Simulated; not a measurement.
# WC (Qusongite) (100): surface energy and levels

Aim: for WC (Qusongite), compute energy, relaxation and work function or band edges of the (100) face.

Program: an electronic-structure code. Level of theory: DFT LDA, scalar-relativistic, plane waves, PAW. These are calculated values, not measurements.

2 further runs of the same task are left out: 2 set aside as unsound or not needed.

## 1. Starting point

Symmetry: P-6m2, No. 187, hexagonal system. The conventional cell has a = 2.884 Å, b = 2.884 Å, c = 2.812 Å, α = 90.00°, β = 90.00°, γ = 120.00°. W (site symmetry -6m2) has 6 C at 2.18 Å as nearest neighbours. C (site symmetry -6m2) is surrounded by 6 W at 2.18 Å.

As a file:

```
CELL_PARAMETERS angstrom
2.88358 0.00000 0.00000
-1.44179 2.49725 0.00000
0.00000 0.00000 2.81248
ATOMIC_POSITIONS crystal
W 0.00000 0.00000 0.00000
C 0.66667 0.33333 0.50000
```

It is the result of an earlier relaxation at this level (volume 10.13 Å³/atom; gap on the mesh: none (metal)).

## 2. The bulk in the cell of the plane

input.yaml reads:

```yaml
crystal:
  lattice:
    - [2.8124809445, 0.0, 0.0]
    - [0.0, 2.8835783792, 0.0]
    - [0.0, -1.4417891896, 2.4972521302]
  atoms:
    - { symbol: W, position: [0.0, 0.0, 0.0] }
    - { symbol: C, position: [0.5, 0.3333333333, 0.6666666667] }
basis:
  ecutwfc: 420
kpoints:
  mp_grid: { grid: [12, 12, 14] }
hamiltonian:
  xc: lda
scf:
  occupations: { method: gaussian, width: 0.1 }
output:
  forces: true
  stress: true
  eigenvalues: true
```

On the command line:

```console
$ dft run input.yaml --threads 1 --pin off --max-ram 2560MiB --backend cpu --events-out ev --progress --plain --runs-dir out
```

The log of the run, shortened:

```text
Warning: crystal.symmetry: narrowed to the stabiliser of the k-point mesh — unitary ops 12 → 2; excluded 10 operations that carry a point of the 12×12×14 mesh (shift [0, 0, 0]) off the mesh (the run samples exactly the mesh kpoints.mp_grid names, as under crystal.symmetry.detect: false, [...]
Warning: RAYON_NUM_THREADS=1 ignored (pool sized by the plan → 1); use --threads N
[...]
Pseudopotentials: kind: paw
Pseudopotential: W, paw, valence charge 14, recommended cutoff 420 eV (normal), W.paw
Pseudopotential: C, paw, valence charge 4, recommended cutoff 420 eV (normal), C.paw
Functional definition: SPW92
[...]
Crystal: 2 atoms, lattice volume = 20.253 Å³
Basis set: ecut = 420 eV, 405 PW (Γ)
Bands: 13, of which v1, the nominal top of the filled ones, is band 9 counted from 1 (8 counted from 0)
Symmetry: 2 space group operations
k-points: 602 of 2016 (time reversal used)
[...]
SCF iter   1: F=—  HF=-10373.345585 eV  |F-HF|=—  |Δ(HF+E_count)|=         —  Δρ=1.17e-2  dr2=2.42e-2  ethr=1.77e-3  ⟨swp⟩=5.2  Hψ=38197  notcnv=0
[...]
SCF iter   6: F=-10373.341103 eV  HF=-10373.341104 eV  |F-HF|=5.84e-8  |Δ(HF+E_count)|=   2.04e-7  Δρ=2.13e-5  dr2=8.34e-8  ethr=5.56e-10  ⟨swp⟩=3.2  Hψ=33016  notcnv=0
[...]
SCF converged after 6 iterations
Free energy (F): -10373.341103 eV
[...]
E sigma→0 (E₀):  -10373.340274 eV
Entropy (-TS):   -0.001659 eV (-0.830 meV/atom)
Fermi energy:    20.812985 eV
[...]
--- Forces (eV/Å), atoms counted from 1 ---
  atom   1  W     -0.00000000     0.00011754     0.00377755
  atom   2  C     -0.00000000    -0.00011176    -0.00377149
[...]
--- Stress (GPa, compression-positive) ---
       -0.052132      -0.000000      -0.000000
       -0.000000       0.262938       0.040888
       -0.000000       0.040888       0.015615
  P = ⅓ Tr σ = 0.0755 GPa (0.755 kbar)
--- Band table (eV; the first three rows and the last of 602) ---
  k-point 0: bands = ["-53.0271", "-17.0328", "-16.9207", "-16.9202", "6.3426", "16.3739", "17.3808", "17.3812", "20.9491", "24.1240", "24.1243", "26.5549", "26.5552"]
[...]
```

Run time: 16 s. Hardware: 1 thread of Intel Xeon at 2.70GHz, shared host; peak memory 0.49 GiB.

Bulk reference and slab share their plane, in-plane mesh and smearing. Its energy with the smearing taken to zero: -5186.6701 eV/atom.

## 3. The (100) slab

Miller indices refer to the conventional cell of the relaxed bulk, P-6m2 (No. 187): a = 2.884 Å, b = 2.884 Å, c = 2.812 Å, α = 90.00°, β = 90.00°, γ = 120.00°.

The slab is a (100) slab, 13.3 Å thick as cut, with 15 Å of vacuum; its outer planes are W (top) and C (bottom).

The slab as cut. Layers, bottom to top:

```
plane  atoms per cell  height over the lowest (Å)
    1               C                        0.00
    2               W                        0.83
    3               C                        2.50
    4               W                        3.33
    5               C                        4.99
    6               W                        5.83
    7               C                        7.49
    8               W                        8.32
    9               C                        9.99
   10               W                       10.82
   11               C                       12.49
   12               W                       13.32
```

## 4. The slab as cut, atoms at the bulk's places

A dipole layer in the vacuum cancels the field that periodic copies would set up if the slab's two faces differ.

input.yaml reads:

```yaml
crystal:
  lattice:
    - [2.8124809445, 0.0, 0.0]
    - [0.0, 2.8835783792, 0.0]
    - [0.0, 0.0, 28.3186780276]
  atoms:
    - { symbol: C, position: [0.5, 0.0, 0.2648428713] }
    - { symbol: W, position: [0.0, 0.5, 0.2942375124] }
    - { symbol: C, position: [0.5, 0.5, 0.3530267946] }
    - { symbol: W, position: [0.0, 0.0, 0.3824214356] }
    - { symbol: C, position: [0.5, 0.0, 0.4412107178] }
    - { symbol: W, position: [0.0, 0.5, 0.4706053589] }
    - { symbol: C, position: [0.5, 0.5, 0.5293946411] }
    - { symbol: W, position: [0.0, 0.0, 0.5587892822] }
    - { symbol: C, position: [0.5, 0.0, 0.6175785644] }
    - { symbol: W, position: [0.0, 0.5, 0.6469732054] }
    - { symbol: C, position: [0.5, 0.5, 0.7057624876] }
    - { symbol: W, position: [0.0, 0.0, 0.7351571287] }
basis:
  ecutwfc: 420
kpoints:
  mp_grid: { grid: [12, 12, 1] }
hamiltonian:
  xc: lda
scf:
  occupations: { method: gaussian, width: 0.1 }
output:
  forces: true
  stress: true
  eigenvalues: true
  write_density: true
  write_potential: true
  elf: true
  volumetric_format: npy
efield:
  axis: 3
  dipole_correction: true
```

On the command line:

```console
$ dft run input.yaml --threads 1 --pin off --max-ram 2560MiB --backend cpu --events-out ev --progress --plain --runs-dir out
```

The log of the run:

```text
Warning: RAYON_NUM_THREADS=1 ignored (pool sized by the plan → 1); use --threads N
Engine: dft, x86_64-unknown-linux-gnu
[... 4 set-up lines as earlier in the session ...]
  exchange = slater_x
  correlation = pw_c
Crystal: 12 atoms, lattice volume = 229.665 Å³
Basis set: ecut = 420 eV, 4523 PW (Γ)
Bands: 66, of which v1, the nominal top of the filled ones, is band 54 counted from 1 (53 counted from 0)
Symmetry: 4 space group operations
Space group: Pmm2 (ITA 25), of the structure as read, at distance tolerance 6.1e-5 Å
k-points: 49 of 144
Non-local potential: C, projectors of the file, l = 0: 2, l = 1: 2, l = 2: 1
Non-local potential: W, projectors of the file, l = 0: 3, l = 1: 2, l = 2: 2, l = 3: 1
PAW form: soft (Blöchl's): semilocal exchange-correlation on the pseudo side does not see the compensation charge
PAW frozen core: C, regenerated for the run's functional, and the local potential with it (the file was generated under x = pbe(κ = 0.804, μ = 0.2195149727645171), c = pbe(β = 0.06672455060314922))
PAW frozen core: W, regenerated for the run's functional, and the local potential with it (the file was generated under x = pbe(κ = 0.804, μ = 0.2195149727645171), c = pbe(β = 0.06672455060314922))
PAW one-centre angular grid: C, 110 points (default); XC on 64 Gauss nodes
PAW one-centre angular grid: W, 590 points (default); XC on 64 Gauss nodes
Initial density: superposition of atomic densities (neutral atoms: chi_scale 0, normalization atom), corrected by the library's trained network
Initial wavefunctions: pseudopotential atomic-orbital guess
Functional: x = slater, c = lda
SCF iter   1: F=—  HF=-62235.798013 eV  |F-HF|=—  |Δ(HF+E_count)|=         —  Δρ=1.63e-2  dr2=2.44e1  ethr=1.77e-3  p=0.006 e·Å  D=5.08e-3 V/Å  ΔV_dip=-0.14 eV  dr2_dipole=2.21e1  V_vac-E_F(+/−)=5.98/6.13 eV  ⟨swp⟩=7.8  Hψ=15155  notcnv=0  defer=18
efield: sawtooth ramp at fractional position 0.9500 (placed from the atoms, in the widest stretch of the axis that holds none; the zero of the levels goes with the place), width 0.1000; the density the first Hamiltonian is built on has a dipole p = 0.006 e·Å; the dipole correction subtracts the counter field D = 5.08e-3 V/Å, which shifts the + side's vacuum level by -0.14 eV against the − side's; the planar-averaged density in the ramp window peaks in size at 1.2e-4 e/Å³
preconditioner: auto → LDOS  [metal: Δε(μ)=0.031 eV  Ē_g=7.986 eV  σ=0.100 eV  W_gap=0.17  n_scr=56 (ndim 8)  ℏωp=19.0 eV  f_vac=0.415  D(μ)=4.39/eV (n_scr^D=16)  β→1.0]
SCF iter   2: F=—  HF=-62235.571902 eV  |F-HF|=—  |Δ(HF+E_count)|=   2.26e-1  Δρ=9.84e-3  dr2=2.27e0  ethr=1.77e-3  p=0.032 e·Å  D=2.49e-2 V/Å  ΔV_dip=-0.71 eV  dr2_dipole=1.24e0  V_vac-E_F(+/−)=5.51/6.22 eV  ⟨swp⟩=2.3  Hψ=5021  notcnv=0  defer=282
SCF iter   3: F=—  HF=-62235.495280 eV  |F-HF|=—  |Δ(HF+E_count)|=   7.66e-2  Δρ=4.93e-3  dr2=2.66e-1  ethr=1.77e-3  p=0.029 e·Å  D=2.29e-2 V/Å  ΔV_dip=-0.65 eV  dr2_dipole=3.15e-3  V_vac-E_F(+/−)=5.51/6.16 eV  ⟨swp⟩=2.2  Hψ=4496  notcnv=0  defer=281
SCF iter   4: F=—  HF=-62235.470926 eV  |F-HF|=—  |Δ(HF+E_count)|=   2.44e-2  Δρ=1.12e-3  dr2=1.42e-2  ethr=2.46e-4  p=0.028 e·Å  D=2.23e-2 V/Å  ΔV_dip=-0.63 eV  dr2_dipole=4.23e-3  V_vac-E_F(+/−)=5.55/6.18 eV  ⟨swp⟩=2.1  Hψ=5081  notcnv=0  defer=271
SCF iter   5: F=—  HF=-62235.470208 eV  |F-HF|=—  |Δ(HF+E_count)|=   7.19e-4  Δρ=5.34e-4  dr2=2.11e-3  ethr=1.32e-5  p=0.028 e·Å  D=2.24e-2 V/Å  ΔV_dip=-0.63 eV  dr2_dipole=7.77e-5  V_vac-E_F(+/−)=5.55/6.18 eV  ⟨swp⟩=2.6  Hψ=4545  notcnv=0  defer=271
SCF iter   6: F=—  HF=-62235.470053 eV  |F-HF|=—  |Δ(HF+E_count)|=   1.55e-4  Δρ=2.47e-4  dr2=2.77e-4  ethr=1.96e-6  p=0.028 e·Å  D=2.24e-2 V/Å  ΔV_dip=-0.64 eV  dr2_dipole=7.95e-5  V_vac-E_F(+/−)=5.55/6.18 eV  ⟨swp⟩=2.7  Hψ=4477  notcnv=0  defer=271
SCF iter   7: F=—  HF=-62235.470070 eV  |F-HF|=—  |Δ(HF+E_count)|=   1.75e-5  Δρ=1.30e-4  dr2=5.84e-5  ethr=2.57e-7  p=0.028 e·Å  D=2.24e-2 V/Å  ΔV_dip=-0.63 eV  dr2_dipole=1.55e-5  V_vac-E_F(+/−)=5.55/6.19 eV  ⟨swp⟩=2.2  Hψ=4303  notcnv=0  defer=269
SCF iter   8: F=—  HF=-62235.470079 eV  |F-HF|=—  |Δ(HF+E_count)|=   8.90e-6  Δρ=7.10e-5  dr2=1.77e-5  ethr=5.41e-8  p=0.028 e·Å  D=2.23e-2 V/Å  ΔV_dip=-0.63 eV  dr2_dipole=6.45e-6  V_vac-E_F(+/−)=5.56/6.19 eV  ⟨swp⟩=2.2  Hψ=4463  notcnv=0  defer=268
SCF iter   9: F=—  HF=-62235.470083 eV  |F-HF|=—  |Δ(HF+E_count)|=   3.55e-6  Δρ=3.01e-5  dr2=1.94e-6  ethr=1.64e-8  p=0.028 e·Å  D=2.23e-2 V/Å  ΔV_dip=-0.63 eV  dr2_dipole=1.07e-7  V_vac-E_F(+/−)=5.56/6.19 eV  ⟨swp⟩=2.5  Hψ=4429  notcnv=0  defer=268
SCF iter  10: F=—  HF=-62235.470084 eV  |F-HF|=—  |Δ(HF+E_count)|=   1.13e-6  Δρ=1.14e-5  dr2=1.56e-7  ethr=1.80e-9  p=0.028 e·Å  D=2.23e-2 V/Å  ΔV_dip=-0.63 eV  dr2_dipole=1.41e-10  V_vac-E_F(+/−)=5.56/6.19 eV  ⟨swp⟩=2.9  Hψ=5325  notcnv=0  defer=268
SCF iter  11: F=-62235.470084 eV  HF=-62235.470084 eV  |F-HF|=2.50e-8  |Δ(HF+E_count)|=   2.94e-7  Δρ=4.19e-6  dr2=4.81e-8  ethr=9.26e-11  p=0.028 e·Å  D=2.23e-2 V/Å  ΔV_dip=-0.63 eV  dr2_dipole=1.38e-10  V_vac-E_F(+/−)=5.56/6.19 eV  ⟨swp⟩=24.3  Hψ=32011  notcnv=0
SCF 1 converged in 11 iterations: F = -62235.470084 eV  dr2 = 4.81e-8
WARN: The output density's exchange-correlation potential varies sharply where the density is thin. Do not read a vacuum level from v_tot or v_xc, or from such a field of the output density. On a cell that repeats whose density bears no net charge and no dipole along the vacuum's axis use v_es (v_loc + v_h of the components); under efield.dipole_correction with no amplitude use v_es + v_field, which holds any external_charges[].barrier, or the levels of the report's work_function block, which leave it out; under a non-zero efield.amplitude the vacuum is tilted and has no level; on a cell that repeats and bears such a dipole with no correction it is tilted too, and efield.dipole_correction with no amplitude gives each side of its ramp a level where efield: is served; in a cell that repeats whose density bears a net charge (total_charge, or a fill off its count) it is curved and has none; of a slab under crystal.periodic whose density bears no net charge use v_es, which has a level on each side, short of where the two are joined; of another it falls or rises all the way out and has none; of a slab beside external_charges read slab_vacuum_level instead, which it has where they leave it neutral. The grid or the basis barely resolves most such structure, and the values can differ between equally converged runs; as a rule a tighter scf.convergence.dr2_threshold does not remove it. Where the density itself ripples (under the LDA too) a higher basis.ecutwfc lessens it. The files hold the spikes' plane waves up to the density's cutoff. Files: v_tot_of_output_density and the like, and their columns of v_z.tsv (output.write_potential); v_xc_of_output_density and the like, and their columns of v_comp_z.tsv (output.write_potential_components). Measured: with its Gaussian average of σ = 0.25 Å subtracted twice, the exchange-correlation potential is over 0.1 eV at 173 of the grid points where the equally averaged density (valence and model cores) is under 1e-3 e/Å³, and 0.242 eV at the most among them, at an averaged density of 1.4e-5 e/Å³. The input density's (outcome.potential() and, of a run that writes arrays, v_tot and v_xc) is over 0.1 eV, so measured, at 264 points of its own thin density, 0.242 eV at the most. See output.write_potential in the manual, Limitations
SCF converged after 11 iterations
Free energy (F): -62235.470084 eV
Harris-Foulkes:  -62235.470084 eV  (|F-HF|=2.50e-8)
Internal energy: -62235.449700 eV  (E = F + TS)
E sigma→0 (E₀):  -62235.459892 eV
Entropy (-TS):   -0.020384 eV (-1.699 meV/atom)
Fermi energy:    8.343173 eV
Dipole field:    D = 0.022332 V/Å  (p = 0.028344 e·Å, saw-weighted, corrected)
Work function:   Φ+ = 5.5577 eV   Φ− = 6.1902 eV
Levels:          The Fermi level and band energies are counted from a zero that moves with the ramp; work functions are not
--- Per-component energies (eV) ---
  E_band       = -1661.212448
  E_kinetic    = 3251.253653
  E_local      = -142043.205471  (includes V_loc(G=0)·N_el)
  E_nonlocal   = 197.499377
  E_hartree    = 69776.985338
  E_xc         = -1882.817816
  E_vxc        = -1797.450811  (∫ρ·V_xc dr)
  E_paw        = -50405.111274  (= ΣΔE_a)
  E_vpaw       = -822.690078  (= ΣTr[D̂ρ^β])
  E_aug_tail   = -0.000360  (compensation charges beyond the density's cutoff)
  E_efield     = 0.000316  (sawtooth field / dipole correction)
  E_vefield    = -0.557048  (∫n·V_field dr)
  E_ewald      = 58867.870622
  E_core_change = 2.075913  (= ΣΔE_core)
  E_smearing   = -0.020384  (= −TS)
  E_closure    = -0.000000  (closes the sum)
  Σ components = -62235.470084   (vs F -62235.470084, Δ=0.00e0)
--- Forces (eV/Å), atoms counted from 1 ---
  atom   1  C      0.00000000     0.00000000     2.75249351
  atom   2  W     -0.00000000     0.00000000    -2.74126800
  atom   3  C     -0.00000000     0.00000000    -0.06714567
  atom   4  W     -0.00000000     0.00000000    -0.03589405
  atom   5  C      0.00000000     0.00000000     0.06039349
  atom   6  W      0.00000000     0.00000000     0.04258383
  atom   7  C      0.00000000     0.00000000     0.03289796
  atom   8  W     -0.00000000     0.00000000    -0.02800743
  atom   9  C      0.00000000     0.00000000     0.02278530
  atom  10  W      0.00000000     0.00000000     0.30811893
  atom  11  C      0.00000000     0.00000000     0.44568705
  atom  12  W     -0.00000000     0.00000000    -0.79277760
  max |Σ_I F_I| component: 1.33e-4 eV/Å
--- Stress (GPa, compression-positive) ---
       -4.427280      -0.000000      -0.000000
       -0.000000      -4.361012      -0.000000
       -0.000000      -0.000000      -2.398678
  P = ⅓ Tr σ = -3.7290 GPa (-37.290 kbar)
--- Band table (eV; the first three rows and the last of 49) ---
  k-point 0: bands = ["-65.6292", "-65.5952", "-65.5087", "-65.4633", "-65.4257", "-65.3867", "-30.2738", "-30.1443", "-29.9732", "-29.7776", "-29.7061", "-29.6047", "-29.5949", "-29.5840", "-29.5288", "-29.5187", "-29.4789", "-29.4616", "-29.4419", "-29.4261", "-29.4206", "-29.4012", "-29.3551", "-29.3550", "-5.9798", "-5.5401", "-4.8290", "-4.0124", "-3.2579", "-2.7383", "1.4635", "1.9745", "2.6568", "3.3866", "3.9569", "4.1123", "4.5659", "4.7051", "4.7552", "4.8786", "4.9343", "5.0478", "5.0623", "5.1475", "5.1978", "5.4621", "5.8284", "6.1240", "6.7172", "6.8708", "7.5083", "7.5515", "7.7365", "8.1321", "8.9354", "10.7449", "10.9030", "11.1081", "11.3000", "11.4732", "11.5767", "11.6349", "12.2813", "12.3209", "12.4616", "12.5930"]
  k-point 1: bands = ["-65.6265", "-65.5935", "-65.5064", "-65.4608", "-65.4236", "-65.3850", "-30.2593", "-30.1341", "-29.9764", "-29.8022", "-29.7282", "-29.6479", "-29.6109", "-29.5787", "-29.5650", "-29.5152", "-29.5092", "-29.4721", "-29.4563", "-29.4374", "-29.4187", "-29.3978", "-29.3906", "-29.3526", "-5.8405", "-5.4084", "-4.7064", "-3.8958", "-3.1405", "-2.6168", "1.4915", "1.9764", "2.6215", "3.3107", "3.9021", "4.0540", "4.6112", "4.6434", "4.7737", "4.8258", "4.9571", "5.0033", "5.1392", "5.2149", "5.2441", "5.5413", "5.7711", "6.1279", "6.5807", "6.8460", "7.4763", "7.5332", "7.7250", "8.0870", "8.5382", "10.4007", "10.5888", "10.8321", "11.0652", "11.3269", "11.5102", "11.8723", "12.0247", "12.1852", "12.2361", "12.5733"]
  k-point 2: bands = ["-65.6188", "-65.5888", "-65.5000", "-65.4537", "-65.4178", "-65.3806", "-30.2209", "-30.1085", "-30.0006", "-29.8841", "-29.7901", "-29.7384", "-29.6867", "-29.6575", "-29.5841", "-29.5638", "-29.5525", "-29.5059", "-29.4864", "-29.4418", "-29.4271", "-29.4249", "-29.3884", "-29.3460", "-5.4420", "-5.0346", "-4.3635", "-3.5767", "-2.8270", "-2.2903", "1.5642", "1.9541", "2.4759", "3.0307", "3.4871", "3.7109", "4.5609", "4.6802", "4.8093", "4.8102", "5.0113", "5.0902", "5.0967", "5.4463", "5.5357", "5.5912", "5.8309", "6.2053", "6.2940", "6.8545", "6.9280", "7.6099", "7.7603", "8.1433", "8.1732", "9.7414", "10.0132", "10.4001", "10.8203", "11.2082", "11.2682", "11.3876", "11.3935", "11.6662", "11.9623", "12.3385"]
  k-point 48: bands = ["-65.5404", "-65.5276", "-65.4293", "-65.3790", "-65.3484", "-65.3184", "-30.2441", "-30.2411", "-30.1980", "-30.1936", "-30.1312", "-30.1094", "-30.0962", "-30.0822", "-30.0804", "-30.0605", "-30.0148", "-29.9557", "-29.7274", "-29.7211", "-29.6768", "-29.6023", "-29.5199", "-29.4994", "-2.9395", "-2.9383", "-2.8362", "-2.7582", "-2.7092", "-1.9606", "1.8717", "1.8993", "2.0388", "2.0402", "2.1305", "2.2881", "2.4452", "2.6721", "2.7539", "3.5438", "3.7933", "4.0290", "4.7501", "4.9394", "5.6297", "5.9681", "6.2581", "6.9117", "7.4103", "7.7614", "7.9068", "8.2344", "8.5429", "10.0040", "10.0948", "11.3785", "11.9794", "13.1464", "13.2579", "13.4873", "13.5484", "13.6200", "13.6798", "13.7469", "13.8160", "13.8746"]
```

Run time: 2.1 min. Hardware: 1 thread of Intel Xeon at 2.70GHz, shared host; peak memory 0.74 GiB.

From the log: work function 5.56 eV (top face), 6.19 eV (bottom face); dipole along +c 0.028 e·Å per cell.

Plane-averaged electrostatic potential energy of an electron across the slab, counted from the Fermi level:

(z (Å), V (eV)): (1.77, 6.19), (2.36, 6.19), (2.65, 6.19), (3.24, 6.19), (3.83, 6.19), (4.42, 6.19), (4.72, 6.18), (5.31, 6.15), (5.90, 5.96), (6.19, 5.61), (6.78, 2.57), (7.37, -10.46), (7.96, -18.90), (8.26, -19.54), (8.85, -11.45), (9.44, -2.98), (9.73, -8.03), (10.32, -18.36), (10.91, -18.93), (11.50, -7.49), (11.80, -2.69), (12.39, -11.55), (12.98, -19.11), (13.27, -19.58), (13.86, -10.91), (14.45, -3.13), (15.04, -14.83), (15.34, -18.48), (15.93, -18.82), (16.52, -7.09), (16.81, -2.68), (17.40, -12.09), (17.99, -19.33), (18.58, -17.01), (18.88, -10.64), (19.47, -3.48), (20.06, -15.23), (20.35, -18.71), (20.94, -18.78), (21.53, -6.59), (22.12, 2.43), (22.42, 3.96), (23.01, 5.17), (23.60, 5.47), (23.89, 5.51), (24.48, 5.55), (25.07, 5.56), (25.66, 5.56), (25.96, 5.56), (26.55, 5.56)

Density in a lattice plane of the grid's cell (edges 2.81 and 28.32 Å, at 0.000 of the third edge), which holds C and W.

Ten even steps from '0' (0.00 e/Å³) to '9' (4.98 e/Å³):
```
000000
000000
000000
000000
961016
110001
000000
012221
981018
000000
012321
951015
210001
000000
001210
000000
000000
000000
000000
000000
```
Columns run along the first of these edges and rows up along the second, over one cell in 6 and 20 even steps from the bottom left corner. Atoms in the plane (fractional): C at (0.50, 0.26), W at (0.00, 0.38), C at (0.50, 0.44), W at (0.00, 0.56), C at (0.50, 0.62), W at (0.00, 0.74).

ELF in the same plane.

Ten even steps from '0' (0.00) to '9' (0.78):
```
000000
000000
000000
124542
783438
432223
446764
149894
383338
851015
278287
883638
521212
445554
279697
001210
000000
000000
000000
000000
```
Columns run along the first of these edges and rows up along the second, over one cell in 6 and 20 even steps from the bottom left corner. Atoms in the plane (fractional): C at (0.50, 0.26), W at (0.00, 0.38), C at (0.50, 0.44), W at (0.00, 0.56), C at (0.50, 0.62), W at (0.00, 0.74).

Both are smooth fields of the valence electrons: close to the nuclei they are not physical.

Outside the cores ELF peaks at 0.83 beside C, off the lines to its neighbours, 0.8 Å from C; 0.80 in the shell around C, 0.7 Å from C; 0.80 on the C–W line, 0.7 Å from C.

(Part 1 of 2 ends here.)
